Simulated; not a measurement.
# K2HfSe3: what a guessed cell relaxes into, part 2 of 4

Aim: relax a trial structure of K2HfSe3 and see where it ends.

DFT PBE, scalar-relativistic, plane waves, PAW.

### Step 3. Rough relaxation on the coarse mesh

input.yaml reads:

```yaml
crystal:
  lattice:
    - [7.14098899, 0.0, 0.0]
    - [-3.57049449, 6.18427787, 0.0]
    - [0.0, 0.0, 3.90827334]
  atoms:
    - { symbol: K, position: [0.66666667, 0.33333333, 0.0] }
    - { symbol: K, position: [0.33333333, 0.66666667, 0.0] }
    - { symbol: Hf, position: [0.0, 0.0, 0.0] }
    - { symbol: Se, position: [0.0, 0.5, 0.5] }
    - { symbol: Se, position: [0.5, 0.0, 0.5] }
    - { symbol: Se, position: [0.5, 0.5, 0.5] }
basis:
  ecutwfc: 420
kpoints:
  mp_grid: { grid: [3, 3, 4] }
hamiltonian:
  xc: pbe
scf:
  occupations: { method: gaussian, width: 0.1 }
  lower_state_search: "off"
output:
  forces: true
  stress: true
  eigenvalues: true
relax:
  adjacent_minimum: "off"
  f_tol: 0.04
  max_steps: 70
  cell: { stress_tol: 0.4 }
```

On the command line:

```console
$ dft run input.yaml --threads 1 --pin off --max-ram 2560MiB --backend cpu --events-out ev --progress --plain --runs-dir out
```

Standard output:

```text
Warning: RAYON_NUM_THREADS=1 ignored (pool sized by the plan → 1); use --threads N
Engine: dft, aarch64-unknown-linux-gnu
Pseudopotentials: kind: paw
Pseudopotential: K, paw, valence charge 9, recommended cutoff 420 eV (normal), K.paw
Pseudopotential: Hf, paw, valence charge 26, recommended cutoff 420 eV (normal), Hf.paw
Pseudopotential: Se, paw, valence charge 16, recommended cutoff 420 eV (normal), Se.paw
Functional definition: PBE
  parameter kappa = 0.804
  parameter beta = 0.06672455060314922
  exchange = pbe_x(kappa = kappa, mu = beta*pi^2/3)
  correlation = pbe_c(beta = beta)
Crystal: 6 atoms, lattice volume = 172.597 Å³
Basis set: ecut = 420 eV, 3391 PW (Γ), exchange–correlation on 96×96×54 points (8 copies of the dense FFT grid, shifted against one another)
Bands: 56, of which v1, the nominal top of the filled ones, is band 46 counted from 1 (45 counted from 0)
Symmetry: 24 space group operations
Space group: P6/mmm (ITA 191), of the structure as read, at distance tolerance 5.6e-5 Å
k-points: 9 of 36
Non-local potential: K, projectors of the file, l = 0: 3, l = 1: 2, l = 2: 2
Non-local potential: Hf, projectors of the file, l = 0: 3, l = 1: 2, l = 2: 2, l = 3: 3
Non-local potential: Se, projectors of the file, l = 0: 2, l = 1: 2, l = 2: 3, l = 3: 1
PAW form: soft (Blöchl's): semilocal exchange-correlation on the pseudo side does not see the compensation charge
PAW one-centre angular grid: K, 110 points (default); XC on 64 Gauss nodes
PAW one-centre angular grid: Hf, 590 points (default); XC on 64 Gauss nodes
PAW one-centre angular grid: Se, 590 points (default); XC on 64 Gauss nodes
Initial density: superposition of atomic densities (neutral atoms: chi_scale 0, normalization atom), corrected by the library's trained network
Initial wavefunctions: pseudopotential atomic-orbital guess
Functional: x = pbe(κ = 0.804, μ = 0.2195149727645171), c = pbe(β = 0.06672455060314922)
SCF iter   1: F=—  HF=-35199.913845 eV  |F-HF|=—  |Δ(HF+E_count)|=         —  Δρ=1.21e-2  dr2=1.18e0  ethr=1.77e-3  ⟨swp⟩=8.1  Hψ=1884  notcnv=0
preconditioner: auto → Kerker (q_TF=auto, 2.457 Å⁻¹)  [metal: Δε(μ)=0.100 eV  Ē_g=11.311 eV  σ=0.100 eV  W_gap=0.46  n_scr=44 (ndim 8)  ℏωp=20.0 eV  f_vac=0.000  D(μ)=6.95/eV (n_scr^D=68)]
SCF iter   2: F=—  HF=-35199.836984 eV  |F-HF|=—  |Δ(HF+E_count)|=   7.69e-2  Δρ=6.62e-3  dr2=3.69e-1  ethr=1.28e-3  ⟨swp⟩=1.0  Hψ=585  notcnv=0
preconditioner: auto → Resta (q_TF=auto, 2.457 Å⁻¹)  ε∞=4.1  [insulator: Δε(μ)=0.139 eV  Ē_g=11.297 eV  σ=0.100 eV  W_gap=0.66  n_scr=44 (ndim 8)  ℏωp=20.0 eV  f_vac=0.000  D(μ)=5.22/eV (n_scr^D=32)  ε∞_Penn≈4.1]
SCF iter   3: F=—  HF=-35199.808498 eV  |F-HF|=—  |Δ(HF+E_count)|=   2.85e-2  Δρ=1.73e-3  dr2=1.46e-2  ethr=4.01e-4  ⟨swp⟩=1.6  Hψ=514  notcnv=0
SCF iter   4: F=—  HF=-35199.805436 eV  |F-HF|=—  |Δ(HF+E_count)|=   3.06e-3  Δρ=8.71e-4  dr2=2.84e-3  ethr=1.58e-5  ⟨swp⟩=2.0  Hψ=765  notcnv=0
SCF iter   5: F=—  HF=-35199.805475 eV  |F-HF|=—  |Δ(HF+E_count)|=   3.89e-5  Δρ=4.24e-4  dr2=1.35e-3  ethr=3.08e-6  ⟨swp⟩=2.0  Hψ=683  notcnv=0
SCF iter   6: F=—  HF=-35199.805364 eV  |F-HF|=—  |Δ(HF+E_count)|=   1.11e-4  Δρ=1.19e-4  dr2=8.63e-5  ethr=1.47e-6  ⟨swp⟩=1.0  Hψ=482  notcnv=0
SCF iter   7: F=—  HF=-35199.805415 eV  |F-HF|=—  |Δ(HF+E_count)|=   5.09e-5  Δρ=3.08e-5  dr2=2.72e-6  ethr=9.39e-8  ⟨swp⟩=2.2  Hψ=858  notcnv=0
SCF iter   8: F=—  HF=-35199.805416 eV  |F-HF|=—  |Δ(HF+E_count)|=   5.84e-7  Δρ=2.06e-5  dr2=2.77e-6  ethr=2.96e-9  ⟨swp⟩=2.0  Hψ=887  notcnv=0
SCF iter   9: F=—  HF=-35199.805416 eV  |F-HF|=—  |Δ(HF+E_count)|=   9.27e-8  Δρ=5.07e-6  dr2=1.66e-7  ethr=2.96e-9  ⟨swp⟩=1.0  Hψ=482  notcnv=0
SCF iter  10: F=-35199.805416 eV  HF=-35199.805416 eV  |F-HF|=1.94e-9  |Δ(HF+E_count)|=   2.63e-9  Δρ=9.78e-7  dr2=3.63e-9  ethr=1.09e-10  ⟨swp⟩=9.6  Hψ=1755  notcnv=0
SCF 1 converged in 10 iterations: F = -35199.805416 eV  dr2 = 3.63e-9
relax step   1: F+E_penalty+E_count = -35199.80541578 eV  Δ(F+E_penalty+E_count) = +0.000e0 eV  max|allowed force component| = 4.433e-18 eV/Å  Δτ_max = 0.0000 Å  P = +4.603 GPa  Ω = 172.597 Å³  (10 SCF iters, dr2 threshold 1.00e-7 eV, accepted)
Crystal: 6 atoms, lattice volume = 180.938 Å³
Basis set: ecut = 420 eV, 3535 PW (Γ), exchange–correlation on 96×96×54 points (8 copies of the dense FFT grid, shifted against one another)
Initial density: handed on by an earlier stage of this run
Initial wavefunctions: those handed on with the density
iter 1 solved again at ethr=1.19e-4 eV; its pass at ethr=3.10e-3 eV (dr2=1.09e-1 eV) is discarded
SCF iter   1: F=—  HF=-35200.330939 eV  |F-HF|=—  |Δ(HF+E_count)|=         —  Δρ=5.36e-3  dr2=1.09e-1  ethr=1.19e-4  ⟨swp⟩=1.8  Hψ=2357  notcnv=0
preconditioner: auto → Kerker (q_TF=auto, 2.437 Å⁻¹)  [metal: Δε(μ)=0.025 eV  Ē_g=11.131 eV  σ=0.100 eV  W_gap=0.14  n_scr=44 (ndim 8)  ℏωp=19.5 eV  f_vac=0.000  D(μ)=5.46/eV (n_scr^D=44)]
SCF iter   2: F=—  HF=-35200.317842 eV  |F-HF|=—  |Δ(HF+E_count)|=   1.31e-2  Δρ=2.75e-3  dr2=2.89e-2  ethr=1.18e-4  ⟨swp⟩=1.0  Hψ=504  notcnv=0
SCF iter   3: F=—  HF=-35200.312710 eV  |F-HF|=—  |Δ(HF+E_count)|=   5.13e-3  Δρ=6.26e-4  dr2=1.36e-3  ethr=3.15e-5  ⟨swp⟩=1.4  Hψ=512  notcnv=0
SCF iter   4: F=—  HF=-35200.312619 eV  |F-HF|=—  |Δ(HF+E_count)|=   9.17e-5  Δρ=3.42e-4  dr2=5.44e-4  ethr=1.48e-6  ⟨swp⟩=2.0  Hψ=905  notcnv=0
SCF iter   5: F=—  HF=-35200.312485 eV  |F-HF|=—  |Δ(HF+E_count)|=   1.33e-4  Δρ=1.21e-4  dr2=3.11e-5  ethr=5.91e-7  ⟨swp⟩=2.0  Hψ=789  notcnv=0
SCF iter   6: F=—  HF=-35200.312503 eV  |F-HF|=—  |Δ(HF+E_count)|=   1.75e-5  Δρ=4.67e-5  dr2=4.15e-6  ethr=3.38e-8  ⟨swp⟩=2.0  Hψ=912  notcnv=0
SCF iter   7: F=—  HF=-35200.312508 eV  |F-HF|=—  |Δ(HF+E_count)|=   4.90e-6  Δρ=2.05e-5  dr2=1.63e-6  ethr=6.52e-10  ⟨swp⟩=7.4  Hψ=2462  notcnv=0
SCF iter   8: F=-35200.312507 eV  HF=-35200.312507 eV  |F-HF|=3.14e-8  |Δ(HF+E_count)|=   8.78e-7  Δρ=8.85e-6  dr2=2.01e-7  ethr=6.52e-10  ⟨swp⟩=3.0  Hψ=1998  notcnv=0
SCF 2 converged in 8 iterations: F = -35200.312507 eV  dr2 = 2.01e-7
relax step   2: F+E_penalty+E_count = -35200.31250681 eV  Δ(F+E_penalty+E_count) = -5.071e-1 eV  max|allowed force component| = 5.397e-18 eV/Å  Δτ_max = 0.0000 Å  P = +2.204 GPa  Ω = 180.938 Å³  energy of the carried Pulay correction = -5.214e-4 eV  (8 SCF iters, dr2 threshold 6.00e-7 eV, accepted)
Crystal: 6 atoms, lattice volume = 185.115 Å³
Basis set: ecut = 420 eV, 3621 PW (Γ), exchange–correlation on 96×96×54 points (8 copies of the dense FFT grid, shifted against one another)
iter 1 solved again at ethr=7.54e-5 eV; its pass at ethr=3.10e-3 eV (dr2=6.94e-2 eV) is discarded
SCF iter   1: F=—  HF=-35200.701936 eV  |F-HF|=—  |Δ(HF+E_count)|=         —  Δρ=4.68e-3  dr2=6.97e-2  ethr=7.54e-5  ⟨swp⟩=2.0  Hψ=2716  notcnv=0
preconditioner: auto → Resta (q_TF=auto, 2.428 Å⁻¹)  ε∞=4.0  [insulator: Δε(μ)=0.142 eV  Ē_g=11.136 eV  σ=0.100 eV  W_gap=0.68  n_scr=44 (ndim 8)  ℏωp=19.3 eV  f_vac=0.000  D(μ)=4.00/eV (n_scr^D=26)  ε∞_Penn≈4.0]
SCF iter   2: F=—  HF=-35200.689944 eV  |F-HF|=—  |Δ(HF+E_count)|=   1.20e-2  Δρ=2.11e-3  dr2=1.63e-2  ethr=7.54e-5  ⟨swp⟩=1.0  Hψ=504  notcnv=0
SCF iter   3: F=—  HF=-35200.687224 eV  |F-HF|=—  |Δ(HF+E_count)|=   2.72e-3  Δρ=3.94e-4  dr2=5.55e-4  ethr=1.77e-5  ⟨swp⟩=2.0  Hψ=613  notcnv=0
SCF iter   4: F=—  HF=-35200.687331 eV  |F-HF|=—  |Δ(HF+E_count)|=   1.07e-4  Δρ=1.13e-4  dr2=2.42e-5  ethr=6.04e-7  ⟨swp⟩=2.0  Hψ=866  notcnv=0
SCF iter   5: F=—  HF=-35200.687341 eV  |F-HF|=—  |Δ(HF+E_count)|=   1.01e-5  Δρ=5.12e-5  dr2=6.50e-6  ethr=2.63e-8  ⟨swp⟩=2.9  Hψ=929  notcnv=0
SCF iter   6: F=—  HF=-35200.687338 eV  |F-HF|=—  |Δ(HF+E_count)|=   3.54e-6  Δρ=2.18e-5  dr2=6.87e-7  ethr=7.07e-9  ⟨swp⟩=3.0  Hψ=960  notcnv=0
SCF iter   7: F=-35200.687338 eV  HF=-35200.687338 eV  |F-HF|=4.39e-8  |Δ(HF+E_count)|=   7.79e-8  Δρ=6.18e-6  dr2=6.13e-8  ethr=6.52e-10  ⟨swp⟩=7.4  Hψ=2352  notcnv=0
SCF 3 converged in 7 iterations: F = -35200.687338 eV  dr2 = 6.13e-8
relax step   3: F+E_penalty+E_count = -35200.68733759 eV  Δ(F+E_penalty+E_count) = -3.748e-1 eV  max|allowed force component| = 5.782e-18 eV/Å  Δτ_max = 0.0000 Å  P = +0.813 GPa  Ω = 185.115 Å³  energy of the carried Pulay correction = -7.937e-4 eV  (7 SCF iters, dr2 threshold 6.00e-7 eV, accepted)
[... 14 lines left out ...]
relax step   4: F+E_penalty+E_count = -35200.99459553 eV  Δ(F+E_penalty+E_count) = -3.073e-1 eV  max|allowed force component| = 2.120e-18 eV/Å  Δτ_max = 0.0000 Å  P = +0.098 GPa  Ω = 185.166 Å³  energy of the carried Pulay correction = -8.343e-4 eV  (9 SCF iters, dr2 threshold 6.00e-7 eV, accepted)
[... 13 lines left out ...]
relax step   5: F+E_penalty+E_count = -35201.25710577 eV  Δ(F+E_penalty+E_count) = -2.625e-1 eV  max|allowed force component| = 9.059e-18 eV/Å  Δτ_max = 0.0000 Å  P = -0.143 GPa  Ω = 181.513 Å³  energy of the carried Pulay correction = -6.672e-4 eV  (8 SCF iters, dr2 threshold 6.00e-7 eV, accepted)
[... 15 lines left out ...]
relax step   6: F+E_penalty+E_count = -35201.40024866 eV  Δ(F+E_penalty+E_count) = -1.431e-1 eV  max|allowed force component| = 5.108e-18 eV/Å  Δτ_max = 0.0000 Å  P = +0.018 GPa  Ω = 175.720 Å³  energy of the carried Pulay correction = -3.724e-4 eV  (9 SCF iters, dr2 threshold 6.00e-7 eV, accepted)
[... 12 lines left out ...]
relax step   7: F+E_penalty+E_count = -35201.40528176 eV  Δ(F+E_penalty+E_count) = -5.033e-3 eV  max|allowed force component| = 5.397e-18 eV/Å  Δτ_max = 0.0000 Å  P = -0.145 GPa  Ω = 175.732 Å³  energy of the carried Pulay correction = -3.845e-4 eV  (7 SCF iters, dr2 threshold 6.00e-7 eV, accepted)
[... 12 lines left out ...]
relax step   8: F+E_penalty+E_count = -35201.45935255 eV  Δ(F+E_penalty+E_count) = -5.407e-2 eV  max|allowed force component| = 2.120e-18 eV/Å  Δτ_max = 0.0000 Å  P = +0.309 GPa  Ω = 175.732 Å³  stress off target by 1.06e0 GPa  SCF on the basis re-selected at this cell (its energy is not comparable with the rows above)  (7 SCF iters)
[... 13 lines left out ...]
relax step   9: F+E_penalty+E_count = -35201.47021289 eV  Δ(F+E_penalty+E_count) = -1.086e-2 eV  max|allowed force component| = 6.939e-18 eV/Å  Δτ_max = 0.0000 Å  P = +0.060 GPa  Ω = 176.823 Å³  energy of the carried Pulay correction = -4.995e-5 eV  (7 SCF iters, dr2 threshold 6.00e-7 eV, accepted)
iter 1 solved again at ethr=6.53e-8 eV; its pass at ethr=3.10e-3 eV (dr2=6.01e-5 eV) is discarded
SCF iter   1: F=—  HF=-35201.468697 eV  |F-HF|=—  |Δ(HF+E_count)|=         —  Δρ=2.43e-4  dr2=2.49e-6  ethr=6.53e-8  ⟨swp⟩=3.0  Hψ=3123  notcnv=0
preconditioner: auto → LDOS  [metal: Δε(μ)=0.095 eV  Ē_g=11.338 eV  σ=0.100 eV  W_gap=0.50  n_scr=44 (ndim 8)  ℏωp=19.7 eV  f_vac=0.012  D(μ)=4.41/eV (n_scr^D=26)  β→1.0]
SCF iter   2: F=—  HF=-35201.470263 eV  |F-HF|=—  |Δ(HF+E_count)|=   1.57e-3  Δρ=1.54e-5  dr2=1.32e-6  ethr=2.70e-9  ⟨swp⟩=2.0  Hψ=829  notcnv=0
SCF iter   3: F=—  HF=-35201.470263 eV  |F-HF|=—  |Δ(HF+E_count)|=   2.38e-7  Δρ=1.44e-5  dr2=1.36e-6  ethr=1.43e-9  ⟨swp⟩=2.0  Hψ=917  notcnv=0
SCF iter   4: F=—  HF=-35201.470263 eV  |F-HF|=—  |Δ(HF+E_count)|=   6.78e-8  Δρ=3.40e-6  dr2=6.17e-8  ethr=1.43e-9  ⟨swp⟩=1.0  Hψ=504  notcnv=0
SCF iter   5: F=-35201.470263 eV  HF=-35201.470263 eV  |F-HF|=1.86e-9  |Δ(HF+E_count)|=   6.03e-9  Δρ=7.60e-7  dr2=1.63e-9  ethr=4.17e-12  ⟨swp⟩=4.0  Hψ=1960  notcnv=0
SCF 10 converged in 5 iterations: F = -35201.470263 eV  dr2 = 1.63e-9
relax step  10: F+E_penalty+E_count = -35201.47026320 eV  Δ(F+E_penalty+E_count) = -5.031e-5 eV  max|allowed force component| = 4.048e-18 eV/Å  Δτ_max = 0.0000 Å  P = +0.060 GPa  Ω = 176.823 Å³  stress off target by 1.99e-1 GPa  SCF on the basis re-selected at this cell (its energy is not comparable with the rows above)  (5 SCF iters)
basis re-selected at this cell: Δ(F+E_penalty+E_count) = -5.031e-5 eV, ΔP = -0.000 GPa vs the last step (what re-selecting the basis moved, of the pressure what is left beyond the Pulay correction that the steps carried, after the strain that the cell walked since its last selection, with what the two solves' SCF thresholds leave and, on support functions, any second-order correction that the steps lacked; it is no measure of the basis error at this ecutwfc). This SCF's stress stands 1.99e-1 GPa from its target on what of the cell is left free (relax.cell.stress_tol is 4.00e-1 GPa) and its largest allowed force component is 4.05e-18 eV/Å (relax.f_tol is 4.00e-2 eV/Å): within both
SCF converged after 5 iterations
Free energy (F): -35201.470263 eV
Harris-Foulkes:  -35201.470263 eV  (|F-HF|=1.86e-9)
Internal energy: -35201.448219 eV  (E = F + TS)
E sigma→0 (E₀):  -35201.459241 eV
Entropy (-TS):   -0.022045 eV (-3.674 meV/atom)
Fermi energy:    7.483777 eV
--- Per-component energies (eV) ---
  E_band       = -1651.131806
  E_kinetic    = 1279.183989
  E_local      = -15391.987228  (includes V_loc(G=0)·N_el)
  E_nonlocal   = -3004.063704
  E_hartree    = 7165.477185
  E_xc         = -878.131630
  E_vxc        = -883.556849  (∫ρ·V_xc dr)
  E_paw        = -14226.123228  (= ΣΔE_a)
  E_vpaw       = 2018.337941  (= ΣTr[D̂ρ^β])
  E_aug_tail   = -0.001828  (compensation charges beyond the density's cutoff)
  E_ewald      = -10145.801775
  E_smearing   = -0.022045  (= −TS)
  E_closure    = -0.000000  (closes the sum)
  Σ components = -35201.470263   (vs F -35201.470263, Δ=0.00e0)
--- Forces (eV/Å), atoms counted from 1 ---
  atom   1  K     -0.00000000     0.00000000     0.00000000
  atom   2  K      0.00000000     0.00000000     0.00000000
  atom   3  Hf     0.00000000     0.00000000     0.00000000
  atom   4  Se     0.00000000     0.00000000     0.00000000
  atom   5  Se     0.00000000    -0.00000000     0.00000000
  atom   6  Se     0.00000000    -0.00000000     0.00000000
  max |Σ_I F_I| component: 3.47e-18 eV/Å
--- Stress (GPa, compression-positive) ---
       -0.009044       0.000000      -0.000000
        0.000000      -0.009044       0.000000
       -0.000000       0.000000       0.198543
  P = ⅓ Tr σ = 0.0602 GPa (0.602 kbar)
--- Band table (eV; the first three rows and the last of 9) ---
  k-point 0: bands = ["-57.2060", "-39.9743", "-39.9720", "-39.9720", "-39.9693", "-39.9693", "-39.9653", "-39.8800", "-39.8784", "-39.8784", "-39.8431", "-39.8431", "-39.8424", "-39.8220", "-39.8201", "-39.8201", "-25.7484", "-25.6789", "-25.6789", "-22.1161", "-22.0668", "-7.2021", "-7.2018", "-7.1817", "-7.1817", "-7.1423", "-7.1423", "-7.1244", "-6.0297", "-6.0297", "-5.7416", "-5.6128", "-5.6128", "-5.6055", "-5.5999", "-3.8342", "-3.8342", "2.8494", "4.3353", "4.3353", "5.2548", "5.3286", "5.9752", "5.9752", "7.1785", "7.6633", "7.6633", "7.7201", "7.7201", "8.2691", "8.8593", "8.8593", "11.2619", "11.2619", "12.7384", "13.2124"]
  k-point 1: bands = ["-57.2060", "-39.9743", "-39.9720", "-39.9720", "-39.9693", "-39.9693", "-39.9653", "-39.8800", "-39.8784", "-39.8784", "-39.8431", "-39.8431", "-39.8424", "-39.8220", "-39.8201", "-39.8201", "-25.7489", "-25.6788", "-25.6788", "-22.1150", "-22.0660", "-7.2021", "-7.2018", "-7.1817", "-7.1817", "-7.1423", "-7.1423", "-7.1246", "-6.3850", "-5.9589", "-5.9589", "-5.6449", "-5.6081", "-5.6081", "-4.8225", "-3.9564", "-3.9564", "3.1034", "4.0937", "4.2649", "4.2649", "5.9584", "5.9584", "6.4518", "7.5277", "7.8854", "7.8854", "7.9400", "7.9400", "8.2965", "8.8260", "8.8260", "10.4607", "10.4607", "10.9872", "13.4029"]
  k-point 2: bands = ["-57.2060", "-39.9743", "-39.9720", "-39.9720", "-39.9693", "-39.9693", "-39.9653", "-39.8800", "-39.8784", "-39.8784", "-39.8431", "-39.8431", "-39.8424", "-39.8220", "-39.8201", "-39.8201", "-25.7495", "-25.6788", "-25.6788", "-22.1138", "-22.0652", "-7.2020", "-7.2018", "-7.1818", "-7.1818", "-7.1422", "-7.1422", "-7.1250", "-6.6499", "-5.8795", "-5.8795", "-5.6889", "-5.6033", "-5.6033", "-4.4063", "-4.0861", "-4.0861", "3.3776", "3.5076", "4.1976", "4.1976", "5.9456", "5.9456", "7.3375", "8.0929", "8.1108", "8.1108", "8.1501", "8.1501", "8.3245", "9.0704", "9.1018", "9.1018", "9.5451", "9.5451", "12.5572"]
  k-point 8: bands = ["-57.2060", "-39.9726", "-39.9726", "-39.9707", "-39.9706", "-39.9679", "-39.9679", "-39.8792", "-39.8792", "-39.8784", "-39.8431", "-39.8428", "-39.8428", "-39.8211", "-39.8211", "-39.8201", "-25.7495", "-25.6789", "-25.6789", "-22.0893", "-22.0893", "-7.2026", "-7.2019", "-7.1818", "-7.1818", "-7.1422", "-7.1422", "-7.1246", "-6.1901", "-6.1901", "-5.9249", "-5.7434", "-5.7434", "-5.5615", "-4.2953", "-4.2953", "-4.1286", "4.6891", "4.8448", "4.8448", "4.8773", "4.8773", "5.3519", "6.6251", "6.6251", "6.7785", "7.5792", "7.6099", "7.6099", "8.1090", "8.1367", "8.1367", "10.9799", "10.9799", "11.1983", "13.9485"]
--- Relaxed structure (8 steps of the walk, 8 accepted, 2 SCFs on fresh bases) ---
  F+E_penalty+E_count = -35201.47026320 eV   max|allowed force component| = 4.048e-18 eV/Å   (the final SCF, on the basis selected at the relaxed cell)
  cell:  # Å, volume = 176.8231 Å³
    - [6.39052038598355, -2.583373877274209e-9, 0.0]
    - [-3.195260190754508, 5.534352998955778, 0.0]
    - [0.0, 0.0, 4.999607155052697]
  atoms:
    - { symbol: K, position: [0.6666666666666667, 0.3333333333333334, 0.0] }
    - { symbol: K, position: [0.33333333333333337, 0.6666666666666667, 0.0] }
    - { symbol: Hf, position: [2.4820169493261175e-35, 3.990114597957814e-35, 0.0] }
    - { symbol: Se, position: [0.0, 0.5000000000000001, 0.5] }
    - { symbol: Se, position: [0.5, -5.169878828456423e-26, 0.5] }
    - { symbol: Se, position: [0.5000000000000001, 0.5000000000000001, 0.5] }
```

It took 76 s on 1 thread of Arm Neoverse V1, shared host; peak memory 0.47 GiB.

Relaxation path:

| step | energy from step 1 (eV/cell) | largest force component (eV/Å) | pressure (GPa) | volume (Å³) |
| --- | --- | --- | --- | --- |
| 1 | 0.0000 | 0.0000 | 4.60 | 172.60 |
| 2 | -0.5071 | 0.0000 | 2.20 | 180.94 |
| 3 | -0.8819 | 0.0000 | 0.81 | 185.11 |
| 4 | -1.1892 | 0.0000 | 0.10 | 185.17 |
| 5 | -1.4517 | 0.0000 | -0.14 | 181.51 |
| 6 | -1.5948 | 0.0000 | 0.02 | 175.72 |
| 7 | -1.5999 | 0.0000 | -0.15 | 175.73 |
| 8 | -1.6539 | 0.0000 | 0.31 | 175.73 |
| 9 | -1.6648 | 0.0000 | 0.06 | 176.82 |
| 10 | -1.6648 | 0.0000 | 0.06 | 176.82 |

Step 1 is the start. Steps 8, 10 each repeat the geometry before them on a plane-wave basis chosen anew, so the energy can jump there without any move.

|  | before | after | change |
| --- | --- | --- | --- |
| a (Å) | 7.141 | 6.391 | -10.5 % |
| b (Å) | 7.141 | 6.391 | -10.5 % |
| c (Å) | 3.908 | 5.000 | +27.9 % |
| volume (Å³/atom) | 28.77 | 29.47 | +2.4 % |
| shortest distance (Å) | 2.840 | 3.107 | +9.4 % |
| space group (0.01 Å) | P6/mmm | P6/mmm | same |

The run keeps the 24 symmetry operations of the start, so it could not have lowered the symmetry.

[end of part 2 of 4]
